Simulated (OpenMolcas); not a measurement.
# Ag²⁺ among point charges: CASSCF and CASPT2 levels and susceptibility

How does a field of 6 point charges split the states of Ag²⁺, and what χT follows?

Method: state-averaged CASSCF and CASPT2, spin-orbit coupling by RASSI with atomic mean-field integrals. Code: OpenMolcas 26.06.

### Step 1. The atom as given

```
Species                           : Ag²⁺ (silver, Z = 47, 45 electrons)
Basis                             : ANO-RCC-VDZP [6s5p3d1f], 43 functions
Scalar Hamiltonian                : DKH2, point nucleus
Inactive shells                   : 1s 2s 2p 3s 3p 3d 4s 4p
Active space                      : 9 electrons in 5 orbitals (4d)
Some configurations of this space : 4d⁹
Orbitals                          : optimised for each spin and parity, averaged over all roots
```

Outer shells as boxes (Hund's rule):

4d9
```
4d [↑↓][↑↓][↑↓][↑↓][↑ ]
```

The ion sits among 6 point charges of -1.36 e arranged as an octahedron (Oh), 2.25 Å from the ion.

Each step is its own input file, run in one work folder so that later steps find the files of earlier ones. Labels, J, g values, rates, χT and fits are worked out afterwards by a script from the matrices that RASSI stores. The input lists half of the charges; inversion (Group=XYZ) makes the rest.

### Step 2. GATEWAY and SEWARD: basis and integrals

Contents of a.inp:

```
&GATEWAY
Coord
1

Ag 0.0 0.0 0.0
Basis=ANO-RCC-VDZP
Group=XYZ
NoMove
AngMom=0.0 0.0 0.0
AMFI
XField
3 Angstrom 0
2.250000 0.000000 0.000000 -1.360000
0.000000 2.250000 0.000000 -1.360000
0.000000 0.000000 2.250000 -1.360000
&SEWARD
```

The run is started by

```sh
$ OMP_NUM_THREADS=1 MOLCAS_MEM=1689 MOLCAS_PROJECT=a pymolcas a.inp > a.log
```

The log of the run:

```text
Basis set label: AG.ANO-RCC...6S5P3D1F.

      Electronic valence basis set:
      ------------------
      Associated Effective Charge  47.000000 au
      Associated Actual Charge     47.000000 au
      Nuclear Model: Point charge

      Shell  nPrim  nBasis  Cartesian Spherical Contaminant
         s      21       6        X
         p      18       5        X
         d      13       3                 X
         f       6       1                 X
                  Relativistic Douglas-Kroll-Hess integrals:
                    - DKH order of Hamiltonian: 2
                    - DKH order of Properties : 0
                  Atomic mean-field integrals
```

### Step 3. Reference wave functions, doublets of even parity, 5 roots

Contents of a.inp:

```
&RASSCF
FileOrb=start.orb
Symmetry=1
Spin=2
nActEl=9 0 0
Inactive=9 9
Ras2=5 0
CIRoot=5 5 1
SDav=5
CIMx=300
Iter=120 100
PrWF=0.3
OrbListing=Nothing
MaxOrb=0
>>> COPY $Project.JobIph JOB001
```

start.orb holds the contracted functions of the basis, ordered by shell, or the orbitals of the step before.

The log of the run (excerpt; [...] marks lines left out):

```text
[...]
      Number of active orbitals                  5
[...]
      Spin quantum number                      0.5
[...]
      Active orbitals                            5   0
[...]
      Number of CSFs                             5
      Number of root(s) required                 5
[...]
      Convergence after  8 iterations
[...]
      Natural orbitals and occupation numbers for root  1
      sym 1:   2.000000   2.000000   1.000000   2.000000   2.000000
      Natural orbitals and occupation numbers for root  2
      sym 1:   2.000000   2.000000   2.000000   1.000000   2.000000
      Natural orbitals and occupation numbers for root  3
      sym 1:   1.000000   2.000000   2.000000   2.000000   2.000000
::    RASSCF root number  1 Total energy:  -5314.74802467
::    RASSCF root number  2 Total energy:  -5314.74802467
::    RASSCF root number  3 Total energy:  -5314.73286240
::    RASSCF root number  4 Total energy:  -5314.73286240
::    RASSCF root number  5 Total energy:  -5314.73286240
```

### Step 4. State interaction with spin-orbit coupling

Contents of a.inp:

```
&RASSI
NrOfJobIphs=1 5
1 2 3 4 5
IphNames
JOB001
EJob
SpinOrbit
DIPRint=1.0
SOCoupling=1000.0
Subsets=2
Property=9
'ANGMOM' 1 'ANGMOM' 2 'ANGMOM' 3 'MLTPL  1' 1 'MLTPL  1' 2 'MLTPL  1' 3
'AMFI' 1 'AMFI' 2 'AMFI' 3
SOProperty=3
'ANGMOM' 1 'ANGMOM' 2 'ANGMOM' 3
```

The log of the run (excerpt; [...] marks lines left out):

```text
SPIN-FREE ENERGIES:
  (Shifted by EMIN (a.u.) =      -5314.7480246697)
 SF State       Relative EMIN(au)   Rel lowest level(eV)    D:o, cm**(-1)      L_eff
     1             0.0000000000        0.0000000000              0.0000         2.0
     2             0.0000000000        0.0000000000              0.0000         2.0
     3             0.0151622705        0.4125864000           3327.7337         2.0
     4             0.0151622705        0.4125864000           3327.7337         2.0
     5             0.0151622705        0.4125864000           3327.7337         2.0
     Dipole printing threshold changed to   1.00000000E+00
Eigenvalues of complex Hamiltonian:
   -----------------------------------
  (Shifted by EMIN (a.u.) =      -5314.7480246697)
 SO State       Relative EMIN(au)   Rel lowest level(eV)    D:o, cm**(-1)     J-value
     1            -0.0044690830        0.0000000000              0.0000         1.4
     2            -0.0044690830        0.0000000000              0.0000         1.4
     3            -0.0044690830        0.0000000000              0.0000         2.4
     4            -0.0044690830        0.0000000000              0.0000         2.3
     5             0.0069236469        0.3100119721           2500.4152         2.0
     6             0.0069236469        0.3100119721           2500.4152         2.0
     7             0.0237506653        0.7678984710           6193.5189         1.4
     8             0.0237506653        0.7678984710           6193.5189         1.4
     9             0.0237506653        0.7678984710           6193.5189         1.1
    10             0.0237506653        0.7678984710           6193.5189         1.1
Weights of the five most important spin-orbit-free states for each spin-orbit state.
[...]
```

Time for these steps: 2.6 s (1 thread of Arm Neoverse N1, shared host).

Spin-free states, with their symmetry labels:

```
state  degeneracy  E (cm-1)  free-ion L (%)
   2E           2         0         D (100)
  2T2           3      3328         D (100)
```

With spin-orbit coupling:

```tsv
E (cm-1)	Degeneracy	Label	2S+1	g
0.0	4	Γ8	2	
2500	2	Γ7	2	2.00 2.00 2.00
6194	4	Γ8	2
```

Principal g values are given for doublets only; a zero marks a field direction without first-order Zeeman splitting.

Powder χT (cm³ K/mol): 0.91 at 2 K, 0.91 at 5 K, 0.91 at 10 K, 0.92 at 20 K, 0.92 at 50 K, 0.94 at 100 K, 0.96 at 150 K, 0.97 at 200 K, 0.99 at 250 K, 1.00 at 300 K.

A ligand-field fit to the states below 45000 cm-1 gives 10Dq = 3328 cm-1, the gap between the two states.

Orbitals of the lowest block (energies include the constant potential of the surroundings):

```
shell     space  energy (hartree)  mean occupation  ⟨r²⟩ (bohr²)
   1s  inactive         -940.9088            2.000       0.00127
   2s  inactive         -140.7985            2.000        0.0213
   2p  inactive         -126.0238            6.000        0.0169
   3s  inactive          -26.3047            2.000         0.154
   3p  inactive          -21.3130            6.000         0.155
   3d  inactive          -13.4191           10.000         0.142
   4s  inactive           -3.2161            2.000         0.954
   4p  inactive           -1.6794            6.000          1.15
   4d      RAS2                              9.000          2.13
```

### Step 5. CASPT2: IPEA 0.25, imaginary shift 0.1 (closed shells correlated: 4s 4p)

Contents of a.inp:

```
>>> COPY JOB001 $Project.JobIph
&CASPT2
Multistate=5 1 2 3 4 5
NoMult
Frozen=8 6
IPEA=0.25
Imaginary=0.1
MaxIter=60
WThr=0.0 0.3 0.05
PrWF=0.5
NoMix
```

The log of the run:

```text
Orbital specifications:
      -----------------------

      Symmetry species                           1   2
                                                ag  au
      Frozen orbitals                            8   6
      Inactive orbitals                          1   3
      Active orbitals                            5   0
      Secondary orbitals                         7  13
      Deleted orbitals                           0   0
      Number of basis functions                 21  22
Type of calculation                        SS-CASPT2
      Fock operator                              state-specific
      IPEA shift                                 0.25
      Real shift                                 0.00
      Imaginary shift                            0.10
      The input orbitals will be transformed to quasi-canonical
Reference energy:       -5314.7480246697
      E2 (Non-variational):      -0.3381888181
      Shift correction:          -0.0001292287
      E2 (Variational):          -0.3383180469
      Total energy:           -5315.0863427165
      Residual norm:              0.0000000995
      Reference weight:           0.94075
      Contributions to the CASPT2 correlation energy
      Active & Virtual Only:         -0.1918128525
      One Inactive Excited:          -0.1093769103
      Two Inactive Excited:          -0.0369990552
Reference energy:       -5314.7480246697
      E2 (Non-variational):      -0.3382060710
      Shift correction:          -0.0001305957
      E2 (Variational):          -0.3383366667
      Total energy:           -5315.0863613364
      Residual norm:              0.0000000837
      Reference weight:           0.94071
      Contributions to the CASPT2 correlation energy
      Active & Virtual Only:         -0.1918306764
      One Inactive Excited:          -0.1093763961
      Two Inactive Excited:          -0.0369989986
::    CASPT2 Root  1     Total energy:  -5315.08634272
::    CASPT2 Root  2     Total energy:  -5315.08636134
::    CASPT2 Root  3     Total energy:  -5315.07011432
::    CASPT2 Root  4     Total energy:  -5315.07011432
::    CASPT2 Root  5     Total energy:  -5315.07011294
```

This run: 0.82 s of run time, 1 thread of Arm Neoverse N1, shared host.

SS-CASPT2: lowest energy less the reference's lowest, -0.3383 hartree; reference weights 0.941.

Spin-free states, with their symmetry labels:

```
state  degeneracy  E (cm-1)  free-ion L (%)
   2E           2         0         D (100)
  2T2           3      3564         D (100)
```

With spin-orbit coupling:

```csv
E (cm-1),Degeneracy,Label,2S+1,g
0,4,Γ8,2,
2700,2,Γ7,2,2.00 2.00 2.00
6360,4,Γ8,2,
```

Powder χT (cm³ K/mol): 0.90 at 2 K, 0.90 at 5 K, 0.90 at 10 K, 0.90 at 20 K, 0.91 at 50 K, 0.93 at 100 K, 0.94 at 150 K, 0.95 at 200 K, 0.97 at 250 K, 0.98 at 300 K.

A ligand-field fit to the states below 45000 cm-1 gives 10Dq = 3564 cm-1, the gap between the two states.

### Step 6. The methods side by side

A. CASSCF
B. SS-CASPT2, IPEA 0.25, imaginary shift 0.1 (closed shells correlated: 4s 4p)

```
method  ground state  first state of that spin (cm-1)  first gap with spin-orbit (cm-1)  χT at 300 K
     A            2E                         2T2 3328                            2500.4         1.00
     B            2E                         2T2 3564                            2700.3         0.98
```

### Step 7. What came out

```
                                            quantity                                                                        value
                                              method  SS-CASPT2, IPEA 0.25, imaginary shift 0.1 (closed shells correlated: 4s 4p)
                              spin-free ground state                                               2E, 2-fold in its orbital part
first state of the same spin within the active space                                                             2T2 at 3560 cm⁻¹
                                        lowest level                                                                    4-fold Γ8
                                          next level                                                                  2700.3 cm⁻¹
                                         χT at 300 K                                                               0.98 cm³ K/mol
                           effective moment at 300 K                                                                      2.80 μB
```

Cost by method:

```
                                              method  time of its own steps  time with the reference
                                           A. CASSCF                  2.6 s                    2.6 s
B. SS-CASPT2, IPEA 0.25, imaginary shift 0.1, +4s 4p                 0.82 s                    3.4 s
```

Times are of one thread on a shared host.

In words: The spin-free ground state (2E) comes to 100 % from free-ion D terms and keeps the highest spin of the shell. χT at 300 K is 0.98, against 0.38 cm³ K/mol for the spin alone, so orbital moment adds to it. A ligand-field fit to the states below 45000 cm-1 gives 10Dq = 3564 cm-1, the gap between the two states. An orbital doublet at a regular site is open to a Jahn-Teller distortion, which this geometry leaves out. The field of point charges can differ much from that of real complexes. This is an electrostatic model: the charges have no orbitals.
